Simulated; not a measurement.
# SrSn2As2: the cell at several levels of theory

Cell and atoms of the published phase of SrSn2As2 (R-3m) are relaxed in turn with PBE-D3(BJ), r2SCAN+rVV10 and PBE-D4.

Program: an electronic-structure code. PAW datasets, plane waves, zero pressure. No spin polarisation and no zero-point or thermal motion.

1 further run of the same task is left out (for a known fault of the program). Runs told in other sessions of the task aren't counted.

## 1. The system as given

Space group R-3m (No. 166), trigonal; conventional cell a = 4.204 Å, c = 26.726 Å, 27.27 Å³ an atom. Around Sr lie 6 As at 3.13 Å; around Sn lie 3 As at 2.78 Å; around As lie 3 Sn at 2.78 Å and 3 Sr at 3.13 Å.

The structure in full:

```cif
data_structure
_symmetry_space_group_name_H-M 'P 1'
_symmetry_Int_Tables_number 1
_cell_length_a 9.2334
_cell_length_b 9.2334
_cell_length_c 9.2334
_cell_angle_alpha 26.318
_cell_angle_beta 26.318
_cell_angle_gamma 26.318
_cell_volume 136.35
loop_
_atom_site_label
_atom_site_type_symbol
_atom_site_fract_x
_atom_site_fract_y
_atom_site_fract_z
_atom_site_occupancy
Sr1 Sr 0.00000 0.00000 0.00000 1
Sn1 Sn 0.20860 0.20860 0.20860 1
Sn2 Sn 0.79140 0.79140 0.79140 1
As1 As 0.40736 0.40736 0.40736 1
As2 As 0.59264 0.59264 0.59264 1
```

## 2. PBE-D3(BJ): cell and atoms

Input file input.yaml:

```yaml
crystal:
  lattice:
    - [2.102, 1.2135902658, 8.9086666667]
    - [-2.102, 1.2135902658, 8.9086666667]
    - [0.0, -2.4271805317, 8.9086666667]
  atoms:
    - { symbol: Sr, position: [0.0, 0.0, 0.0] }
    - { symbol: Sn, position: [0.2086, 0.2086, 0.2086] }
    - { symbol: Sn, position: [0.7914, 0.7914, 0.7914] }
    - { symbol: As, position: [0.40736, 0.40736, 0.40736] }
    - { symbol: As, position: [0.59264, 0.59264, 0.59264] }
kpoints:
  mp_grid: { grid: [6, 6, 6] }
hamiltonian:
  xc: pbe
  dispersion: d3bj
scf:
  occupations: { method: fermi_dirac, width: 0.02 }
relax:
  f_tol: 0.005
  cell: {}
```

Launch:

```bash
dft run input.yaml --threads 2 --pin off --max-ram 20275MiB --backend cpu --events-out ev --progress --plain --runs-dir out
```

What it wrote:

```text
basis.fft_grid_basis auto: the FFT boxes are laid along the combinations [[1, 0, -1], [0, 1, -1], [0, 0, 1]] of the cell's own vectors, 4.204, 4.204 and 9.233 Å long. The dense box has 30×30×64 points. Along the cell's own vectors, as sized, it would have 64×64×64, 4.55 times as many. Of the 12 symmetry operations that the crystal satisfies within crystal.symmetry.tolerance (time reversal apart; of a slab, those that keep its plane) the dense box along the cell's own vectors carries 12, and the one as laid loses 8 of those. basis.fft_grid_basis: typed keeps the cell's own vectors: state it where this run's energies or levels are differenced outside the engine with another run's, or held beside a run that keeps those vectors.
Engine: dft, x86_64-unknown-linux-gnu
Pseudopotentials: kind: paw
Pseudopotential: Sr, paw, valence charge 10, recommended cutoff 420 eV (normal), Sr.paw
Pseudopotential: Sn, paw, valence charge 14, recommended cutoff 420 eV (normal), Sn.paw
Pseudopotential: As, paw, valence charge 15, recommended cutoff 420 eV (normal), As.paw
Functional definition: PBE
  parameter kappa = 0.804
  parameter beta = 0.06672455060314922
  exchange = pbe_x(kappa = kappa, mu = beta*pi^2/3)
  correlation = pbe_c(beta = beta)
Crystal: 5 atoms, lattice volume = 136.354 Å³
Basis set: ecut = 420 eV, 2621 PW (Γ), FFT grids on a1−a3, a2−a3, a3, exchange–correlation on 60×60×128 points (8 copies of the dense FFT grid, shifted against one another)
Bands: 41, of which v1, the nominal top of the filled ones, is band 34 counted from 1 (33 counted from 0)
Symmetry: 12 space group operations
Space group: R-3m (ITA 166), of the structure as read, at distance tolerance 5.1e-5 Å
k-points: 32 of 216
Non-local potential: Sr, projectors of the file, l = 0: 3, l = 1: 2, l = 2: 2
Non-local potential: Sn, projectors of the file, l = 0: 2, l = 1: 2, l = 2: 2, l = 3: 2
Non-local potential: As, projectors of the file, l = 0: 2, l = 1: 2, l = 2: 3, l = 3: 1
PAW form: soft (Blöchl's): semilocal exchange-correlation on the pseudo side does not see the compensation charge
PAW one-centre angular grid: Sr, 110 points (default); XC on 64 Gauss nodes
PAW one-centre angular grid: Sn, 590 points (default); XC on 64 Gauss nodes
PAW one-centre angular grid: As, 590 points (default); XC on 64 Gauss nodes
Initial density: superposition of atomic densities (neutral atoms: chi_scale 0, normalization atom), corrected by the library's trained network
Initial wavefunctions: pseudopotential atomic-orbital guess
Functional: x = pbe(κ = 0.804, μ = 0.2195149727645171), c = pbe(β = 0.06672455060314922)
SCF iter   1: F=—  HF=-25309.470903 eV  |F-HF|=—  |Δ(HF+E_count)|=         —  Δρ=1.64e-3  dr2=7.52e-3  ethr=1.77e-3  ⟨swp⟩=9.5  Hψ=6344  notcnv=0
preconditioner: auto → Resta (q_TF=auto, 2.430 Å⁻¹)  ε∞=4.5  [insulator: Δε(μ)=0.091 eV  Ē_g=7.632 eV  σ=0.020 eV  W_gap=0.76  n_scr=36 (ndim 8)  ℏωp=14.2 eV  f_vac=0.000  D(μ)=0.16/eV (n_scr^D=0)  ε∞_Penn≈4.5]
SCF iter   2: F=—  HF=-25309.469569 eV  |F-HF|=—  |Δ(HF+E_count)|=   1.33e-3  Δρ=1.03e-3  dr2=4.52e-3  ethr=1.11e-5  ⟨swp⟩=2.8  Hψ=2556  notcnv=0  defer=64
SCF iter   3: F=—  HF=-25309.468988 eV  |F-HF|=—  |Δ(HF+E_count)|=   5.81e-4  Δρ=5.10e-4  dr2=5.56e-4  ethr=6.65e-6  ⟨swp⟩=2.0  Hψ=1532  notcnv=0  defer=64
SCF iter   4: F=—  HF=-25309.468986 eV  |F-HF|=—  |Δ(HF+E_count)|=   1.85e-6  Δρ=2.31e-4  dr2=1.58e-4  ethr=8.18e-7  ⟨swp⟩=2.1  Hψ=1471  notcnv=0  defer=64
SCF iter   5: F=—  HF=-25309.468980 eV  |F-HF|=—  |Δ(HF+E_count)|=   6.35e-6  Δρ=8.70e-5  dr2=4.54e-5  ethr=2.33e-7  ⟨swp⟩=2.5  Hψ=2272  notcnv=0  defer=64
SCF iter   6: F=—  HF=-25309.468969 eV  |F-HF|=—  |Δ(HF+E_count)|=   1.03e-5  Δρ=4.09e-5  dr2=1.27e-5  ethr=6.68e-8  ⟨swp⟩=2.8  Hψ=2303  notcnv=0  defer=64
SCF iter   7: F=—  HF=-25309.468968 eV  |F-HF|=—  |Δ(HF+E_count)|=   1.48e-6  Δρ=7.84e-6  dr2=1.47e-7  ethr=1.87e-8  ⟨swp⟩=2.0  Hψ=1411  notcnv=0  defer=64
SCF iter   8: F=-25309.468968 eV  HF=-25309.468968 eV  |F-HF|=8.27e-8  |Δ(HF+E_count)|=   2.79e-8  Δρ=3.59e-6  dr2=9.55e-8  ethr=1.47e-10  ⟨swp⟩=5.0  Hψ=4829  notcnv=0
SCF 1 converged in 8 iterations: F = -25309.468968 eV  dr2 = 9.55e-8
relax step   1: F+E_penalty+E_count = -25309.46896786 eV  Δ(F+E_penalty+E_count) = +0.000e0 eV  max|allowed force component| = 1.548e-1 eV/Å  Δτ_max = 0.0000 Å  P = +0.193 GPa  Ω = 136.354 Å³  (8 SCF iters, dr2 threshold 1.00e-7 eV, accepted)
Crystal: 5 atoms, lattice volume = 136.828 Å³
Basis set: ecut = 420 eV, 2639 PW (Γ), FFT grids on a1−a3, a2−a3, a3, exchange–correlation on 60×60×128 points (8 copies of the dense FFT grid, shifted against one another)
Initial density: handed on by an earlier stage of this run
Initial wavefunctions: those handed on with the density
iter 1 solved again at ethr=3.82e-6 eV; its pass at ethr=3.10e-3 eV (dr2=2.60e-3 eV) is discarded
SCF iter   1: F=—  HF=-25309.474417 eV  |F-HF|=—  |Δ(HF+E_count)|=         —  Δρ=1.53e-3  dr2=2.72e-3  ethr=3.82e-6  ⟨swp⟩=2.9  Hψ=7670  notcnv=0
preconditioner: auto → Resta (q_TF=auto, 2.428 Å⁻¹)  ε∞=4.5  [insulator: Δε(μ)=0.110 eV  Ē_g=7.609 eV  σ=0.020 eV  W_gap=0.85  n_scr=36 (ndim 8)  ℏωp=14.2 eV  f_vac=0.001  D(μ)=0.10/eV (n_scr^D=0)  ε∞_Penn≈4.5]
SCF iter   2: F=—  HF=-25309.473863 eV  |F-HF|=—  |Δ(HF+E_count)|=   5.54e-4  Δρ=7.83e-4  dr2=6.21e-4  ethr=3.82e-6  ⟨swp⟩=2.0  Hψ=1451  notcnv=0
SCF iter   3: F=—  HF=-25309.473732 eV  |F-HF|=—  |Δ(HF+E_count)|=   1.30e-4  Δρ=1.14e-4  dr2=3.09e-5  ethr=9.13e-7  ⟨swp⟩=2.0  Hψ=2340  notcnv=0
SCF iter   4: F=—  HF=-25309.473736 eV  |F-HF|=—  |Δ(HF+E_count)|=   3.95e-6  Δρ=4.49e-5  dr2=3.03e-6  ethr=4.55e-8  ⟨swp⟩=2.0  Hψ=2368  notcnv=0
SCF iter   5: F=—  HF=-25309.473738 eV  |F-HF|=—  |Δ(HF+E_count)|=   1.36e-6  Δρ=1.15e-5  dr2=5.77e-7  ethr=7.35e-10  ⟨swp⟩=5.0  Hψ=5023  notcnv=0
SCF iter   6: F=-25309.473738 eV  HF=-25309.473738 eV  |F-HF|=2.68e-8  |Δ(HF+E_count)|=   5.60e-8  Δρ=5.44e-6  dr2=7.94e-8  ethr=7.35e-10  ⟨swp⟩=5.0  Hψ=4697  notcnv=0
SCF 2 converged in 6 iterations: F = -25309.473738 eV  dr2 = 7.94e-8
relax step   2: F+E_penalty+E_count = -25309.47373769 eV  Δ(F+E_penalty+E_count) = -4.770e-3 eV  max|allowed force component| = 1.079e-1 eV/Å  Δτ_max = 0.0346 Å  P = -0.248 GPa  Ω = 136.828 Å³  energy of the carried Pulay correction = -6.994e-5 eV  (6 SCF iters, dr2 threshold 5.00e-7 eV, accepted)
Crystal: 5 atoms, lattice volume = 136.432 Å³
iter 1 solved again at ethr=7.49e-7 eV; its pass at ethr=3.10e-3 eV (dr2=5.10e-4 eV) is discarded
SCF iter   1: F=—  HF=-25309.475663 eV  |F-HF|=—  |Δ(HF+E_count)|=         —  Δρ=6.01e-4  dr2=4.44e-4  ethr=7.49e-7  ⟨swp⟩=3.0  Hψ=7110  notcnv=0
preconditioner: auto → Resta (q_TF=auto, 2.429 Å⁻¹)  ε∞=4.5  [insulator: Δε(μ)=0.122 eV  Ē_g=7.638 eV  σ=0.020 eV  W_gap=0.87  n_scr=36 (ndim 8)  ℏωp=14.2 eV  f_vac=0.000  D(μ)=0.10/eV (n_scr^D=0)  ε∞_Penn≈4.5]
SCF iter   2: F=—  HF=-25309.475562 eV  |F-HF|=—  |Δ(HF+E_count)|=   1.02e-4  Δρ=3.09e-4  dr2=1.15e-4  ethr=6.53e-7  ⟨swp⟩=2.0  Hψ=1475  notcnv=0
SCF iter   3: F=—  HF=-25309.475534 eV  |F-HF|=—  |Δ(HF+E_count)|=   2.82e-5  Δρ=5.74e-5  dr2=1.07e-5  ethr=1.69e-7  ⟨swp⟩=2.0  Hψ=2053  notcnv=0
SCF iter   4: F=—  HF=-25309.475533 eV  |F-HF|=—  |Δ(HF+E_count)|=   1.07e-6  Δρ=2.06e-5  dr2=1.15e-6  ethr=1.57e-8  ⟨swp⟩=3.0  Hψ=2412  notcnv=0
SCF iter   5: F=-25309.475533 eV  HF=-25309.475533 eV  |F-HF|=5.70e-8  |Δ(HF+E_count)|=   5.64e-8  Δρ=6.62e-6  dr2=9.44e-8  ethr=7.35e-10  ⟨swp⟩=5.0  Hψ=4948  notcnv=0
SCF 3 converged in 5 iterations: F = -25309.475533 eV  dr2 = 9.44e-8
relax step   3: F+E_penalty+E_count = -25309.47553252 eV  Δ(F+E_penalty+E_count) = -1.795e-3 eV  max|allowed force component| = 2.727e-2 eV/Å  Δτ_max = 0.0139 Å  P = -0.049 GPa  Ω = 136.432 Å³  energy of the carried Pulay correction = -1.144e-5 eV  (5 SCF iters, dr2 threshold 5.00e-7 eV, accepted)
Crystal: 5 atoms, lattice volume = 136.086 Å³
Basis set: ecut = 420 eV, 2627 PW (Γ), FFT grids on a1−a3, a2−a3, a3, exchange–correlation on 60×60×128 points (8 copies of the dense FFT grid, shifted against one another)
iter 1 solved again at ethr=4.10e-7 eV; its pass at ethr=3.10e-3 eV (dr2=2.79e-4 eV) is discarded
SCF iter   1: F=—  HF=-25309.475699 eV  |F-HF|=—  |Δ(HF+E_count)|=         —  Δρ=3.62e-4  dr2=2.89e-4  ethr=4.10e-7  ⟨swp⟩=2.8  Hψ=6793  notcnv=0
preconditioner: auto → Resta (q_TF=auto, 2.430 Å⁻¹)  ε∞=4.5  [insulator: Δε(μ)=0.103 eV  Ē_g=7.644 eV  σ=0.020 eV  W_gap=0.82  n_scr=36 (ndim 8)  ℏωp=14.2 eV  f_vac=0.000  D(μ)=0.13/eV (n_scr^D=0)  ε∞_Penn≈4.5]
SCF iter   2: F=—  HF=-25309.475662 eV  |F-HF|=—  |Δ(HF+E_count)|=   3.73e-5  Δρ=2.08e-4  dr2=3.37e-5  ethr=4.10e-7  ⟨swp⟩=2.0  Hψ=1455  notcnv=0
SCF iter   3: F=—  HF=-25309.475659 eV  |F-HF|=—  |Δ(HF+E_count)|=   3.54e-6  Δρ=1.01e-4  dr2=9.68e-6  ethr=4.95e-8  ⟨swp⟩=1.0  Hψ=1312  notcnv=0
SCF iter   4: F=—  HF=-25309.475659 eV  |F-HF|=—  |Δ(HF+E_count)|=   5.69e-7  Δρ=1.29e-5  dr2=3.42e-7  ethr=1.42e-8  ⟨swp⟩=2.0  Hψ=2368  notcnv=0
SCF iter   5: F=—  HF=-25309.475659 eV  |F-HF|=—  |Δ(HF+E_count)|=   2.77e-7  Δρ=7.53e-6  dr2=8.70e-8  ethr=6.84e-11  ⟨swp⟩=5.3  Hψ=5619  notcnv=0
SCF iter   6: F=-25309.475659 eV  HF=-25309.475659 eV  |F-HF|=9.46e-10  |Δ(HF+E_count)|=   4.63e-8  Δρ=1.97e-6  dr2=8.52e-9  ethr=6.84e-11  ⟨swp⟩=5.0  Hψ=4212  notcnv=0
SCF 4 converged in 6 iterations: F = -25309.475659 eV  dr2 = 8.52e-9
relax step   4: F+E_penalty+E_count = -25309.47565902 eV  Δ(F+E_penalty+E_count) = -1.265e-4 eV  max|allowed force component| = 2.103e-2 eV/Å  Δτ_max = 0.0089 Å  P = +0.033 GPa  Ω = 136.086 Å³  energy of the carried Pulay correction = +3.974e-5 eV  (6 SCF iters, dr2 threshold 4.65e-8 eV, accepted)
Crystal: 5 atoms, lattice volume = 136.241 Å³
iter 1 solved again at ethr=1.01e-7 eV; its pass at ethr=3.10e-3 eV (dr2=6.90e-5 eV) is discarded
SCF iter   1: F=—  HF=-25309.475790 eV  |F-HF|=—  |Δ(HF+E_count)|=         —  Δρ=2.44e-4  dr2=7.46e-5  ethr=1.01e-7  ⟨swp⟩=3.2  Hψ=6624  notcnv=0
preconditioner: auto → Resta (q_TF=auto, 2.430 Å⁻¹)  ε∞=4.5  [insulator: Δε(μ)=0.112 eV  Ē_g=7.641 eV  σ=0.020 eV  W_gap=0.85  n_scr=36 (ndim 8)  ℏωp=14.2 eV  f_vac=0.000  D(μ)=0.11/eV (n_scr^D=0)  ε∞_Penn≈4.5]
SCF iter   2: F=—  HF=-25309.475783 eV  |F-HF|=—  |Δ(HF+E_count)|=   7.05e-6  Δρ=1.37e-4  dr2=1.43e-5  ethr=1.01e-7  ⟨swp⟩=2.0  Hψ=1456  notcnv=0
SCF iter   3: F=—  HF=-25309.475779 eV  |F-HF|=—  |Δ(HF+E_count)|=   4.12e-6  Δρ=5.22e-5  dr2=2.34e-6  ethr=2.10e-8  ⟨swp⟩=1.6  Hψ=1745  notcnv=0
SCF iter   4: F=—  HF=-25309.475779 eV  |F-HF|=—  |Δ(HF+E_count)|=   4.17e-9  Δρ=6.89e-6  dr2=9.66e-8  ethr=3.45e-9  ⟨swp⟩=2.0  Hψ=2368  notcnv=0
SCF iter   5: F=-25309.475779 eV  HF=-25309.475779 eV  |F-HF|=3.15e-9  |Δ(HF+E_count)|=   7.05e-8  Δρ=3.30e-6  dr2=1.64e-8  ethr=4.07e-11  ⟨swp⟩=5.0  Hψ=5184  notcnv=0
SCF 5 converged in 5 iterations: F = -25309.475779 eV  dr2 = 1.64e-8
relax step   5: F+E_penalty+E_count = -25309.47577913 eV  Δ(F+E_penalty+E_count) = -1.201e-4 eV  max|allowed force component| = 8.979e-4 eV/Å  Δτ_max = 0.0053 Å  P = +0.006 GPa  Ω = 136.241 Å³  energy of the carried Pulay correction = +1.675e-5 eV  (5 SCF iters, dr2 threshold 2.77e-8 eV, accepted)
Initial wavefunctions: pseudopotential atomic-orbital guess (no wavefunctions were taken with the density)
iter 1 solved again at ethr=2.29e-6 eV; its pass at ethr=3.10e-3 eV (dr2=1.56e-3 eV) is discarded
SCF iter   1: F=—  HF=-25309.475774 eV  |F-HF|=—  |Δ(HF+E_count)|=         —  Δρ=1.15e-5  dr2=4.55e-8  ethr=2.29e-6  ⟨swp⟩=3.1  Hψ=9476  notcnv=0
eigensolver tolerance schedule: the retry pair's looser diagonalisation over-reported the residual by 34283.16 of it (diagonalisation noise at an unbounded share of the residual, at the tolerance the schedule requests for it); recorded, not acted on — ethr = c·dr2/N_el stays at c = 1.0e-1
SCF iter   2: F=—  HF=-25309.475776 eV  |F-HF|=—  |Δ(HF+E_count)|=   2.50e-6  Δρ=6.21e-6  dr2=2.23e-8  ethr=6.68e-11  ⟨swp⟩=4.3  Hψ=3828  notcnv=0
SCF iter   3: F=—  HF=-25309.475776 eV  |F-HF|=—  |Δ(HF+E_count)|=   8.23e-8  Δρ=3.63e-6  dr2=8.33e-9  ethr=3.28e-11  ⟨swp⟩=2.0  Hψ=1661  notcnv=0
SCF iter   4: F=—  HF=-25309.475776 eV  |F-HF|=—  |Δ(HF+E_count)|=   4.53e-8  Δρ=6.36e-7  dr2=6.06e-10  ethr=1.23e-11  ⟨swp⟩=2.0  Hψ=2048  notcnv=0
SCF iter   5: F=—  HF=-25309.475776 eV  |F-HF|=—  |Δ(HF+E_count)|=  2.29e-10  Δρ=3.18e-7  dr2=1.89e-10  ethr=1.00e-12  ⟨swp⟩=2.4  Hψ=1814  notcnv=0
SCF iter   6: F=-25309.475776 eV  HF=-25309.475776 eV  |F-HF|=2.18e-11  |Δ(HF+E_count)|=  3.64e-12  Δρ=1.23e-7  dr2=3.27e-11  ethr=1.00e-12  ⟨swp⟩=4.0  Hψ=5158  notcnv=0
SCF 6 converged in 6 iterations: F = -25309.475776 eV  dr2 = 3.27e-11
relax step   6: F+E_penalty+E_count = -25309.47577640 eV  Δ(F+E_penalty+E_count) = +2.728e-6 eV  max|allowed force component| = 8.779e-4 eV/Å  Δτ_max = 0.0000 Å  P = +0.006 GPa  Ω = 136.241 Å³  stress off target by 6.37e-3 GPa  SCF on the basis re-selected at this cell (its energy is not comparable with the rows above)  (6 SCF iters)
basis re-selected at this cell: Δ(F+E_penalty+E_count) = +2.728e-6 eV, ΔP = -0.000 GPa vs the last step (what re-selecting the basis moved, of the pressure what is left beyond the Pulay correction that the steps carried, after the strain that the cell walked since its last selection, with what the two solves' SCF thresholds leave and, on support functions, any second-order correction that the steps lacked; it is no measure of the basis error at this ecutwfc). This SCF's stress stands 6.37e-3 GPa from its target on what of the cell is left free (relax.cell.stress_tol is 5.00e-2 GPa) and its largest allowed force component is 8.78e-4 eV/Å (relax.f_tol is 5.00e-3 eV/Å): within both
SCF converged after 6 iterations
Free energy (F): -25309.475776 eV
Harris-Foulkes:  -25309.475776 eV  (|F-HF|=2.18e-11)
Internal energy: -25309.475574 eV  (E = F + TS)
E sigma→0 (E₀):  -25309.475675 eV
Entropy (-TS):   -0.000203 eV (-0.041 meV/atom)
Fermi energy:    10.048833 eV
--- Per-component energies (eV) ---
  E_band       = -755.675914
  E_kinetic    = 826.188548
  E_local      = -6300.956169  (includes V_loc(G=0)·N_el)
  E_nonlocal   = -1204.537683
  E_hartree    = 3361.266358
  E_xc         = -1098.769877
  E_vxc        = -514.965842  (∫ρ·V_xc dr)
  E_paw        = -14635.758955  (= ΣΔE_a)
  E_vpaw       = -283.937610  (= ΣTr[D̂ρ^β])
  E_aug_tail   = 0.000013  (compensation charges beyond the density's cutoff)
  E_ewald      = -6255.083220
  E_disp       = -1.824589  (pairwise vdW)
  E_smearing   = -0.000203  (= −TS)
  E_closure    = 0.000000  (closes the sum)
  Σ components = -25309.475776   (vs F -25309.475776, Δ=0.00e0)
--- Forces (eV/Å), atoms counted from 1 ---
  atom   1  Sr     0.00000000     0.00000000    -0.00000000
  atom   2  Sn     0.00000000    -0.00000000     0.00043345
  atom   3  Sn    -0.00000000     0.00000000    -0.00043345
  atom   4  As     0.00000000    -0.00000000     0.00087791
  atom   5  As    -0.00000000     0.00000000    -0.00087791
  max |Σ_I F_I| component: 5.78e-19 eV/Å
--- Stress (GPa, compression-positive) ---
        0.006366       0.000000       0.000000
        0.000000       0.006366       0.000000
        0.000000       0.000000       0.005270
  P = ⅓ Tr σ = 0.0060 GPa (0.060 kbar)
--- Relaxed structure (5 steps of the walk, 5 accepted, 1 SCFs on fresh bases) ---
  F+E_penalty+E_count = -25309.47577640 eV   max|allowed force component| = 8.779e-4 eV/Å   (the final SCF, on the basis selected at the relaxed cell)
  cell:  # Å, volume = 136.2412 Å³
    - [2.113057996380219, 1.2199746030069334, 8.808357714221236]
    - [-2.113057996380219, 1.2199746030069334, 8.808357714221236]
    - [4.911230945463429e-35, -2.439949206063303, 8.80835771421439]
  atoms:
    - { symbol: Sr, position: [-2.596308427743346e-20, -2.5963084277433133e-20, -2.596308427624846e-20] }
    - { symbol: Sn, position: [0.20844257362418164, 0.20844257362418164, 0.2084425736241817] }
    - { symbol: Sn, position: [0.791557426375818, 0.791557426375818, 0.7915574263758182] }
    - { symbol: As, position: [0.4065950266244617, 0.4065950266244617, 0.40659502662446173] }
    - { symbol: As, position: [0.5934049733755381, 0.5934049733755381, 0.5934049733755382] }
```

Run time: 19 s. Hardware: 2 threads of AMD EPYC 7R13 (Zen 3), shared host; peak memory 0.73 GiB.

Ionic steps:

| step | energy change (meV/atom) | largest force (eV/Å) | pressure (GPa) | volume (Å³/atom) |
| --- | --- | --- | --- | --- |
| 1 | 0.0 | 0.1548 | 0.19 | 27.271 |
| 2 | -1.0 | 0.1079 | -0.25 | 27.366 |
| 3 | -1.3 | 0.0273 | -0.05 | 27.286 |
| 4 | -1.3 | 0.0210 | 0.03 | 27.217 |
| 5 | -1.4 | 0.0009 | 0.01 | 27.248 |
| 6 | -1.4 | 0.0009 | 0.01 | 27.248 |

The table lists every geometry solved, with passes on a fresh basis, whose energies don't compare exactly with the rows above.

```
                       before   after   change
                a (Å)   4.204   4.226  +0.53 %
                c (Å)  26.726  26.425  -1.13 %
     volume (Å³/atom)  27.271  27.248  -0.08 %
shortest distance (Å)   2.780   2.795  +0.56 %
          space group    R-3m    R-3m     same
```

(Part 1 of 3 ends here.)
